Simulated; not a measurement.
**Ca3Y: energies, forces and stress near the listed structure**

How do energy, forces, pressure and gap of Ca3Y change under moves of single atoms, further strains and shifts, distortions that keep the symmetry, other functionals? Each case is one self-consistent run.

Method: DFT PBEsol, scalar-relativistic, plane waves, PAW.

## (1) The starting structure

It takes space group Fm-3m (No. 225, cubic). Conventional cell: a = 8.491 Å, b = 8.491 Å, c = 8.491 Å, α = 90.00°, β = 90.00°, γ = 90.00°. Ca (site symmetry -43m) has 4 Ca at 3.68 Å and 4 Y at 3.68 Å as nearest neighbours. Ca (site symmetry m-3m) has 8 Ca at 3.68 Å as nearest neighbours. Y (site symmetry m-3m) is surrounded by 8 Ca at 3.68 Å.

As a file:

```cif
data_structure
_symmetry_space_group_name_H-M 'Fm-3m'
_symmetry_Int_Tables_number 225
_cell_length_a 8.4911
_cell_length_b 8.4911
_cell_length_c 8.4911
_cell_angle_alpha 90.000
_cell_angle_beta 90.000
_cell_angle_gamma 90.000
_cell_volume 612.20
loop_
_atom_site_label
_atom_site_type_symbol
_atom_site_symmetry_multiplicity
_atom_site_Wyckoff_symbol
_atom_site_fract_x
_atom_site_fract_y
_atom_site_fract_z
_atom_site_occupancy
Ca1 Ca 8 c 0.25000 0.75000 0.75000 1
Ca2 Ca 4 b 0.50000 0.00000 0.00000 1
Y1 Y 4 a 0.00000 0.00000 0.00000 1
```

The structure comes from the Materials Project (structure only).

## (2) A distortion that keeps the symmetry

What differs from the listed cell: strain xx, yy, zz, yz, xz, xy = -2.5, -2.5, -2.5, +0.0, +0.0, +0.0 %.

Contents of input.yaml:

```yaml
crystal:
  lattice:
    - [0.0, 4.1390437742, 4.1390437742]
    - [4.1390437742, 0.0, 4.1390437742]
    - [4.1390437742, 4.1390437742, 0.0]
  atoms:
    - { symbol: Ca, position: [0.25, 0.25, 0.25] }
    - { symbol: Ca, position: [0.75, 0.75, 0.75] }
    - { symbol: Ca, position: [0.5, 0.5, 0.5] }
    - { symbol: "Y", position: [0.0, 0.0, 0.0] }
basis:
  ecutwfc: 420
kpoints:
  mp_grid: { grid: [10, 10, 10] }
hamiltonian:
  xc: pbesol
scf:
  occupations: { method: gaussian, width: 0.1 }
output:
  forces: true
  stress: true
  eigenvalues: true
```

Started as:

```
dft run input.yaml --threads 1 --pin off --max-ram 1331MiB --backend cpu --events-out ev --progress --plain --runs-dir out
```

Log (excerpt; [...] marks lines left out):

```text
Warning: RAYON_NUM_THREADS=1 ignored (pool sized by the plan → 1); use --threads N
[...]
Pseudopotentials: kind: paw
Pseudopotential: Ca, paw, valence charge 10, recommended cutoff 420 eV (normal), Ca.paw
Pseudopotential: Y, paw, valence charge 11, recommended cutoff 420 eV (normal), Y.paw
Functional definition: PBEsol
[...]
Crystal: 4 atoms, lattice volume = 141.818 Å³
Basis set: ecut = 420 eV, 2733 PW (Γ), exchange–correlation on 80×80×80 points (8 copies of the dense FFT grid, shifted against one another)
Bands: 25, of which v1, the nominal top of the filled ones, is band 21 counted from 1 (20 counted from 0)
Symmetry: 48 space group operations
Space group: Fm-3m (ITA 225), of the structure as read, at distance tolerance 5.2e-5 Å
k-points: 47 of 1000
[...]
SCF iter   1: F=—  HF=-9175.776271 eV  |F-HF|=—  |Δ(HF+E_count)|=         —  Δρ=2.79e-3  dr2=1.38e-2  ethr=1.77e-3  ⟨swp⟩=6.8  Hψ=5729  notcnv=0
[...]
SCF iter   6: F=-9175.774979 eV  HF=-9175.774979 eV  |F-HF|=3.50e-9  |Δ(HF+E_count)|=   2.48e-8  Δρ=2.51e-6  dr2=9.98e-9  ethr=2.44e-10  ⟨swp⟩=5.3  Hψ=4409  notcnv=0
[...]
SCF converged after 6 iterations
Free energy (F): -9175.774979 eV
[...]
E sigma→0 (E₀):  -9175.762051 eV
Entropy (-TS):   -0.025855 eV (-6.464 meV/atom)
Fermi energy:    6.711258 eV
[...]
--- Forces (eV/Å), atoms counted from 1 ---
  atom   1  Ca     0.00000000    -0.00000000     0.00000000
  atom   2  Ca     0.00000000     0.00000000    -0.00000000
  atom   3  Ca     0.00000000     0.00000000     0.00000000
  atom   4  Y     -0.00000000     0.00000000     0.00000000
[...]
--- Stress (GPa, compression-positive) ---
        0.768992      -0.000000      -0.000000
        0.000000       0.768992       0.000000
        0.000000       0.000000       0.768992
  P = ⅓ Tr σ = 0.7690 GPa (7.690 kbar)
--- Band table (eV; the first three rows and the last of 47) ---
  k-point 0: bands = ["-36.4674", "-34.5910", "-34.4508", "-34.4474", "-16.4757", "-16.4757", "-16.4757", "-15.7099", "-15.7099", "-15.7099", "-15.5765", "-15.5765", "-15.5765", "-15.5053", "-15.5053", "-15.5053", "2.3381", "6.2584", "6.2584", "6.6783", "6.6783", "6.6783", "7.2804", [...]
[...]
```

Wall time 14 s (1 thread of an x86-64 CPU, shared host); peak memory 0.46 GiB.

## (3) A change within the space group

Against the listed cell: strain xx, yy, zz, yz, xz, xy = +0.3, +0.3, +0.3, +0.0, +0.0, +0.0 %.

Changes to input.yaml since step 2:

```diff
@@ -2,5 +2,5 @@
   lattice:
-    - [0.0, 4.1390437742, 4.1390437742]
-    - [4.1390437742, 0.0, 4.1390437742]
-    - [4.1390437742, 4.1390437742, 0.0]
+    - [0.0, 4.2588536185, 4.2588536185]
+    - [4.2588536185, 0.0, 4.2588536185]
+    - [4.2588536185, 4.2588536185, 0.0]
   atoms:
```

Started as:

```
dft run input.yaml --threads 1 --pin off --max-ram 1331MiB --backend cpu --events-out ev --progress --plain --runs-dir out
```

Log (excerpt; [...] marks lines left out):

```text
Warning: RAYON_NUM_THREADS=1 ignored (pool sized by the plan → 1); use --threads N
[...]
[... 4 set-up lines as earlier in the session ...]
[...]
Crystal: 4 atoms, lattice volume = 154.493 Å³
Basis set: ecut = 420 eV, 2975 PW (Γ), exchange–correlation on 90×90×90 points (8 copies of the dense FFT grid, shifted against one another)
Bands: 25, of which v1, the nominal top of the filled ones, is band 21 counted from 1 (20 counted from 0)
[... 1 set-up line as earlier in the session ...]
Space group: Fm-3m (ITA 225), of the structure as read, at distance tolerance 5.4e-5 Å
k-points: 47 of 1000
[...]
SCF iter   1: F=—  HF=-9175.758468 eV  |F-HF|=—  |Δ(HF+E_count)|=         —  Δρ=2.79e-3  dr2=1.63e-2  ethr=1.77e-3  ⟨swp⟩=7.0  Hψ=5679  notcnv=0
[...]
SCF iter   6: F=-9175.756560 eV  HF=-9175.756560 eV  |F-HF|=1.38e-9  |Δ(HF+E_count)|=   3.36e-8  Δρ=2.81e-6  dr2=1.18e-8  ethr=2.44e-10  ⟨swp⟩=5.7  Hψ=4543  notcnv=0
[...]
SCF converged after 6 iterations
Free energy (F): -9175.756560 eV
[...]
E sigma→0 (E₀):  -9175.740569 eV
Entropy (-TS):   -0.031982 eV (-7.996 meV/atom)
Fermi energy:    6.005670 eV
[...]
--- Forces (eV/Å), atoms counted from 1 ---
  atom   1  Ca    -0.00000000    -0.00000000     0.00000000
  atom   2  Ca    -0.00000000     0.00000000    -0.00000000
  atom   3  Ca     0.00000000    -0.00000000    -0.00000000
  atom   4  Y     -0.00000000     0.00000000     0.00000000
[...]
--- Stress (GPa, compression-positive) ---
       -1.113074      -0.000000       0.000000
        0.000000      -1.113074       0.000000
        0.000000       0.000000      -1.113074
  P = ⅓ Tr σ = -1.1131 GPa (-11.131 kbar)
--- Band table (eV; the first three rows and the last of 47) ---
[... band rows left out ...]
[...]
```

Wall time 16 s (1 thread of an x86-64 CPU, shared host); peak memory 0.49 GiB.

## (4) A distortion that keeps the symmetry

What differs from the listed cell: strain xx, yy, zz, yz, xz, xy = +2.6, +2.6, +2.6, +0.0, +0.0, +0.0 %.

Changes to input.yaml since step 3:

```diff
@@ -2,5 +2,5 @@
   lattice:
-    - [0.0, 4.2588536185, 4.2588536185]
-    - [4.2588536185, 0.0, 4.2588536185]
-    - [4.2588536185, 4.2588536185, 0.0]
+    - [0.0, 4.354251464, 4.354251464]
+    - [4.354251464, 0.0, 4.354251464]
+    - [4.354251464, 4.354251464, 0.0]
   atoms:
```

Started as:

```
dft run input.yaml --threads 1 --pin off --max-ram 1331MiB --backend cpu --events-out ev --progress --plain --runs-dir out
```

Log (excerpt; [...] marks lines left out):

```text
Warning: RAYON_NUM_THREADS=1 ignored (pool sized by the plan → 1); use --threads N
[...]
[... 4 set-up lines as earlier in the session ...]
[...]
Crystal: 4 atoms, lattice volume = 165.109 Å³
Basis set: ecut = 420 eV, 3215 PW (Γ), exchange–correlation on 90×90×90 points (8 copies of the dense FFT grid, shifted against one another)
Bands: 25, of which v1, the nominal top of the filled ones, is band 21 counted from 1 (20 counted from 0)
[... 1 set-up line as earlier in the session ...]
Space group: Fm-3m (ITA 225), of the structure as read, at distance tolerance 5.5e-5 Å
k-points: 47 of 1000
[...]
SCF iter   1: F=—  HF=-9175.647298 eV  |F-HF|=—  |Δ(HF+E_count)|=         —  Δρ=2.81e-3  dr2=2.04e-2  ethr=1.77e-3  ⟨swp⟩=7.1  Hψ=5632  notcnv=0
[...]
SCF iter   6: F=-9175.644389 eV  HF=-9175.644389 eV  |F-HF|=2.40e-9  |Δ(HF+E_count)|=   3.22e-8  Δρ=3.41e-6  dr2=2.43e-8  ethr=2.44e-10  ⟨swp⟩=6.9  Hψ=4787  notcnv=0
[...]
SCF converged after 6 iterations
Free energy (F): -9175.644389 eV
[...]
E sigma→0 (E₀):  -9175.625477 eV
Entropy (-TS):   -0.037824 eV (-9.456 meV/atom)
Fermi energy:    5.490494 eV
[...]
--- Forces (eV/Å), atoms counted from 1 ---
  atom   1  Ca     0.00000000     0.00000000    -0.00000000
  atom   2  Ca     0.00000000     0.00000000     0.00000000
  atom   3  Ca     0.00000000    -0.00000000    -0.00000000
  atom   4  Y     -0.00000000     0.00000000     0.00000000
[...]
--- Stress (GPa, compression-positive) ---
       -2.212911      -0.000000      -0.000000
       -0.000000      -2.212911      -0.000000
        0.000000       0.000000      -2.212911
  P = ⅓ Tr σ = -2.2129 GPa (-22.129 kbar)
--- Band table (eV; the first three rows and the last of 47) ---
[... band rows left out ...]
[...]
```

Wall time 17 s (1 thread of an x86-64 CPU, shared host); peak memory 0.5 GiB.

## (5) A distortion of lower symmetry

Against the listed cell: strain xx, yy, zz, yz, xz, xy = -2.5, -2.5, -5.5, +0.0, +0.0, +0.0 %.

Changes to input.yaml since step 4:

```diff
@@ -2,5 +2,5 @@
   lattice:
-    - [0.0, 4.354251464, 4.354251464]
-    - [4.354251464, 0.0, 4.354251464]
-    - [4.354251464, 4.354251464, 0.0]
+    - [0.0, 4.1409118228, 4.0135448728]
+    - [4.1409118228, 0.0, 4.0135448728]
+    - [4.1409118228, 4.1409118228, 0.0]
   atoms:
@@ -13,3 +13,3 @@
 kpoints:
-  mp_grid: { grid: [10, 10, 10] }
+  mp_grid: { grid: [8, 8, 8] }
 hamiltonian:
```

Started as:

```
dft run input.yaml --threads 1 --pin off --max-ram 1331MiB --backend cpu --events-out ev --progress --plain --runs-dir out
```

Log (excerpt; [...] marks lines left out):

```text
Warning: RAYON_NUM_THREADS=1 ignored (pool sized by the plan → 1); use --threads N
[...]
[... 4 set-up lines as earlier in the session ...]
[...]
Crystal: 4 atoms, lattice volume = 137.642 Å³
Basis set: ecut = 420 eV, 2693 PW (Γ), exchange–correlation on 80×80×80 points (8 copies of the dense FFT grid, shifted against one another)
Bands: 25, of which v1, the nominal top of the filled ones, is band 21 counted from 1 (20 counted from 0)
Symmetry: 16 space group operations
Space group: I4/mmm (ITA 139), of the structure as read, at distance tolerance 5.2e-5 Å
k-points: 59 of 512
[...]
SCF iter   1: F=—  HF=-9175.745074 eV  |F-HF|=—  |Δ(HF+E_count)|=         —  Δρ=2.80e-3  dr2=1.23e-2  ethr=1.77e-3  ⟨swp⟩=7.0  Hψ=7341  notcnv=0
[...]
SCF iter   6: F=-9175.743521 eV  HF=-9175.743521 eV  |F-HF|=4.41e-9  |Δ(HF+E_count)|=   7.51e-9  Δρ=2.49e-6  dr2=1.01e-8  ethr=2.44e-10  ⟨swp⟩=5.3  Hψ=5468  notcnv=0
[...]
SCF converged after 6 iterations
Free energy (F): -9175.743521 eV
[...]
E sigma→0 (E₀):  -9175.732023 eV
Entropy (-TS):   -0.022997 eV (-5.749 meV/atom)
Fermi energy:    6.971926 eV
[...]
--- Forces (eV/Å), atoms counted from 1 ---
  atom   1  Ca     0.00000000    -0.00000000     0.00000000
  atom   2  Ca    -0.00000000    -0.00000000     0.00000000
  atom   3  Ca     0.00000000     0.00000000     0.00000000
  atom   4  Y      0.00000000    -0.00000000    -0.00000000
[...]
--- Stress (GPa, compression-positive) ---
        1.432760       0.000000       0.000000
        0.000000       1.432760       0.000000
        0.000000       0.000000       1.867548
  P = ⅓ Tr σ = 1.5777 GPa (15.777 kbar)
--- Band table (eV; the first three rows and the last of 59) ---
[... band rows left out ...]
[...]
```

Wall time 17 s (1 thread of an x86-64 CPU, shared host); peak memory 0.49 GiB.

## (6) A single atom displaced

What differs from the listed cell: atom 2 (Ca) moved by 0.15 Å.

Contents of input.yaml:

```yaml
crystal:
  lattice:
    - [0.0, 4.245565, 4.245565]
    - [4.245565, 0.0, 4.245565]
    - [4.245565, 4.245565, 0.0]
  atoms:
    - { symbol: Ca, position: [0.25, 0.25, 0.25] }
    - { symbol: Ca, position: [0.7734550643, 0.7478707192, 0.7546048052] }
    - { symbol: Ca, position: [0.5, 0.5, 0.5] }
    - { symbol: "Y", position: [0.0, 0.0, 0.0] }
basis:
  ecutwfc: 420
kpoints:
  mp_grid: { grid: [8, 8, 8] }
hamiltonian:
  xc: pbesol
scf:
  occupations: { method: gaussian, width: 0.1 }
output:
  forces: true
  stress: true
  eigenvalues: true
  populations: true
```

Started as:

```
dft run input.yaml --threads 1 --pin off --max-ram 1331MiB --backend cpu --events-out ev --progress --plain --runs-dir out
```

Log (excerpt; [...] marks lines left out):

```text
Warning: RAYON_NUM_THREADS=1 ignored (pool sized by the plan → 1); use --threads N
[...]
[... 4 set-up lines as earlier in the session ...]
[...]
Crystal: 4 atoms, lattice volume = 153.051 Å³
Basis set: ecut = 420 eV, 2975 PW (Γ), exchange–correlation on 90×90×90 points (8 copies of the dense FFT grid, shifted against one another)
Bands: 25, of which v1, the nominal top of the filled ones, is band 21 counted from 1 (20 counted from 0)
Symmetry: 1 space group operations
Space group: P1 (ITA 1), of the structure as read, at distance tolerance 5.3e-5 Å
k-points: 260 of 512 (time reversal used)
[...]
SCF converged after 6 iterations
Free energy (F): -9175.739767 eV
[...]
E sigma→0 (E₀):  -9175.724740 eV
Entropy (-TS):   -0.030055 eV (-7.514 meV/atom)
Fermi energy:    6.081618 eV
[...]
--- Forces (eV/Å), atoms counted from 1 ---
  atom   1  Ca     0.00054923     0.00792445     0.00557132
  atom   2  Ca    -0.02793173    -0.30300174    -0.23103193
  atom   3  Ca    -0.00488218     0.13770096     0.10439033
  atom   4  Y      0.03226029     0.15737810     0.12107134
[...]
--- Stress (GPa, compression-positive) ---
       -0.865723      -0.003650      -0.008110
       -0.003650      -0.886407       0.044069
       -0.008110       0.044069      -0.877835
  P = ⅓ Tr σ = -0.8767 GPa (-8.767 kbar)
--- Band table (eV; the first three rows and the last of 260) ---
[... band rows left out ...]
[...]
--- Löwdin populations: 4 sites ---
  site symbol       q [e]
     0     Ca      9.2002
     1     Ca      9.1998
     2     Ca      9.1446
     3      Y     12.0316
  spilling = 0.034727 (of n_electrons = 41.000000)
```

Wall time 2.4 min (1 thread of an x86-64 CPU, shared host); peak memory 0.94 GiB.

By site:

```csv
atom,Löwdin electrons
Ca1,9.20
Ca2,9.20
Ca3,9.14
Y4,12.03
```

The Löwdin counts miss 1.42 of the 41 electrons, which the atomic orbitals do not span, so they are no charges.

Sizes of the forces (eV/Å): Ca1 0.01, Ca2 0.38, Ca3 0.17, Y4 0.20.

## (7) Functional and cell changed: LDA

What differs from the listed cell: strain xx, yy, zz, yz, xz, xy = -3.4, -3.4, -3.4, +0.0, +0.0, +0.0 %.

Contents of input.yaml:

```yaml
crystal:
  lattice:
    - [0.0, 4.1024894595, 4.1024894595]
    - [4.1024894595, 0.0, 4.1024894595]
    - [4.1024894595, 4.1024894595, 0.0]
  atoms:
    - { symbol: Ca, position: [0.25, 0.25, 0.25] }
    - { symbol: Ca, position: [0.75, 0.75, 0.75] }
    - { symbol: Ca, position: [0.5, 0.5, 0.5] }
    - { symbol: "Y", position: [0.0, 0.0, 0.0] }
basis:
  ecutwfc: 420
kpoints:
  mp_grid: { grid: [10, 10, 10] }
hamiltonian:
  xc: lda
scf:
  occupations: { method: gaussian, width: 0.1 }
output:
  forces: true
  stress: true
  eigenvalues: true
```

Started as:

```
dft run input.yaml --threads 1 --pin off --max-ram 1331MiB --backend cpu --events-out ev --progress --plain --runs-dir out
```

Log (excerpt; [...] marks lines left out):

```text
Warning: RAYON_NUM_THREADS=1 ignored (pool sized by the plan → 1); use --threads N
[...]
[... 3 set-up lines as earlier in the session ...]
Functional definition: SPW92
[...]
Crystal: 4 atoms, lattice volume = 138.093 Å³
Basis set: ecut = 420 eV, 2733 PW (Γ)
Bands: 25, of which v1, the nominal top of the filled ones, is band 21 counted from 1 (20 counted from 0)
[... 2 set-up lines as earlier in the session ...]
k-points: 47 of 1000
[...]
SCF iter   1: F=—  HF=-9062.939479 eV  |F-HF|=—  |Δ(HF+E_count)|=         —  Δρ=4.69e-3  dr2=2.60e-2  ethr=1.77e-3  ⟨swp⟩=6.8  Hψ=5597  notcnv=0
[...]
SCF iter   6: F=-9062.937907 eV  HF=-9062.937907 eV  |F-HF|=1.70e-8  |Δ(HF+E_count)|=   2.15e-7  Δρ=4.55e-6  dr2=3.68e-8  ethr=2.44e-10  ⟨swp⟩=6.9  Hψ=4797  notcnv=0
[...]
SCF converged after 6 iterations
Free energy (F): -9062.937907 eV
[...]
E sigma→0 (E₀):  -9062.926051 eV
Entropy (-TS):   -0.023712 eV (-5.928 meV/atom)
Fermi energy:    6.798473 eV
[...]
--- Forces (eV/Å), atoms counted from 1 ---
  atom   1  Ca    -0.00000000     0.00000000     0.00000000
  atom   2  Ca     0.00000000     0.00000000    -0.00000000
  atom   3  Ca     0.00000000    -0.00000000     0.00000000
  atom   4  Y     -0.00000000     0.00000000     0.00000000
[...]
--- Stress (GPa, compression-positive) ---
       -0.058122      -0.000000       0.000000
        0.000000      -0.058122      -0.000000
       -0.000000      -0.000000      -0.058122
  P = ⅓ Tr σ = -0.0581 GPa (-0.581 kbar)
--- Band table (eV; the first three rows and the last of 47) ---
  k-point 0: bands = ["-36.2815", "-34.2563", "-34.1138", "-34.1103", "-16.3155", "-16.3155", "-16.3155", "-15.5465", "-15.5465", "-15.5465", "-15.4106", "-15.4106", "-15.4106", "-15.3285", "-15.3285", "-15.3285", "2.3996", "6.2882", "6.2882", "6.7645", "6.7645", "6.7645", "7.3668", [...]
[...]
```

Run time: 14 s. Hardware: 1 thread of an x86-64 CPU, shared host; peak memory 0.44 GiB.

## (8) A distortion that keeps the symmetry

Against the listed cell: strain xx, yy, zz, yz, xz, xy = -3.2, -3.2, -3.2, +0.0, +0.0, +0.0 %.

Changes to input.yaml since step 7:

```diff
@@ -2,5 +2,5 @@
   lattice:
-    - [0.0, 4.1024894595, 4.1024894595]
-    - [4.1024894595, 0.0, 4.1024894595]
-    - [4.1024894595, 4.1024894595, 0.0]
+    - [0.0, 4.1090276296, 4.1090276296]
+    - [4.1090276296, 0.0, 4.1090276296]
+    - [4.1090276296, 4.1090276296, 0.0]
   atoms:
@@ -15,3 +15,3 @@
 hamiltonian:
-  xc: lda
+  xc: pbesol
 scf:
@@ -22 +22,2 @@
   eigenvalues: true
+  populations: true
```

Started as:

```
dft run input.yaml --threads 1 --pin off --max-ram 1331MiB --backend cpu --events-out ev --progress --plain --runs-dir out
```

Log (excerpt; [...] marks lines left out):

```text
Warning: RAYON_NUM_THREADS=1 ignored (pool sized by the plan → 1); use --threads N
[...]
[... 4 set-up lines as earlier in the session ...]
[...]
Crystal: 4 atoms, lattice volume = 138.755 Å³
Basis set: ecut = 420 eV, 2733 PW (Γ), exchange–correlation on 80×80×80 points (8 copies of the dense FFT grid, shifted against one another)
Bands: 25, of which v1, the nominal top of the filled ones, is band 21 counted from 1 (20 counted from 0)
[... 2 set-up lines as earlier in the session ...]
k-points: 47 of 1000
[...]
SCF iter   1: F=—  HF=-9175.756362 eV  |F-HF|=—  |Δ(HF+E_count)|=         —  Δρ=2.79e-3  dr2=1.30e-2  ethr=1.77e-3  ⟨swp⟩=6.8  Hψ=5826  notcnv=0
[...]
SCF converged after 6 iterations
Free energy (F): -9175.754866 eV
[...]
E sigma→0 (E₀):  -9175.742545 eV
Entropy (-TS):   -0.024643 eV (-6.161 meV/atom)
Fermi energy:    6.899518 eV
[...]
--- Forces (eV/Å), atoms counted from 1 ---
  atom   1  Ca     0.00000000     0.00000000     0.00000000
  atom   2  Ca     0.00000000     0.00000000    -0.00000000
  atom   3  Ca     0.00000000    -0.00000000    -0.00000000
  atom   4  Y     -0.00000000     0.00000000    -0.00000000
[...]
--- Stress (GPa, compression-positive) ---
        1.343985      -0.000000       0.000000
        0.000000       1.343985       0.000000
        0.000000       0.000000       1.343985
  P = ⅓ Tr σ = 1.3440 GPa (13.440 kbar)
--- Band table (eV; the first three rows and the last of 47) ---
[... band rows left out ...]
[...]
--- Löwdin populations: 4 sites ---
  site symbol       q [e]
     0     Ca      9.1658
     1     Ca      9.1658
     2     Ca      9.1097
     3      Y     12.1642
  spilling = 0.034013 (of n_electrons = 41.000000)
```

Run time: 16 s. Hardware: 1 thread of an x86-64 CPU, shared host; peak memory 0.46 GiB.

By site:

```
atom  Löwdin electrons
 Ca1              9.17
 Ca2              9.17
 Ca3              9.11
  Y4             12.16
```

The Löwdin counts miss 1.39 of the 41 electrons, which the atomic orbitals do not span, so they are no charges.

## (9) Summary of results

```
step                                  case  energy (meV/atom)  pressure (GPa)  largest force (eV/Å)  gap on the mesh (eV)
   2  a distortion that keeps the symmetry               +0.0             0.8                  0.00                  0.00
   3       a change within the space group               +5.4            -1.1                  0.00                  0.00
   4  a distortion that keeps the symmetry              +34.1            -2.2                  0.00                  0.00
   5        a distortion of lower symmetry              +7.5*             1.6                  0.00                  0.00
   6               a single atom displaced              +9.3*            -0.9                  0.38                  0.00
   7      functional and cell changed: LDA                n/a            -0.1                  0.00                  0.00
   8  a distortion that keeps the symmetry               +4.9             1.3                  0.00                  0.00
```

Energies are counted from step 2, with the smearing taken to zero; a star marks another k mesh, which can shift energies by itself, so starred rows don't rank against the others. Other atoms or functionals have another zero of energy (n/a). A gap of 0.00 means none on the mesh at this level.

In words: Among the distorted cells of the listed formula and level the largest force, 0.38 eV/Å, acts on Ca2 in step 6. The pressure is 1.6 GPa in the smallest cell and -2.2 GPa in the largest; between them shape and moved atoms count too. The distorted cells of the listed formula and level show no gap on the mesh.
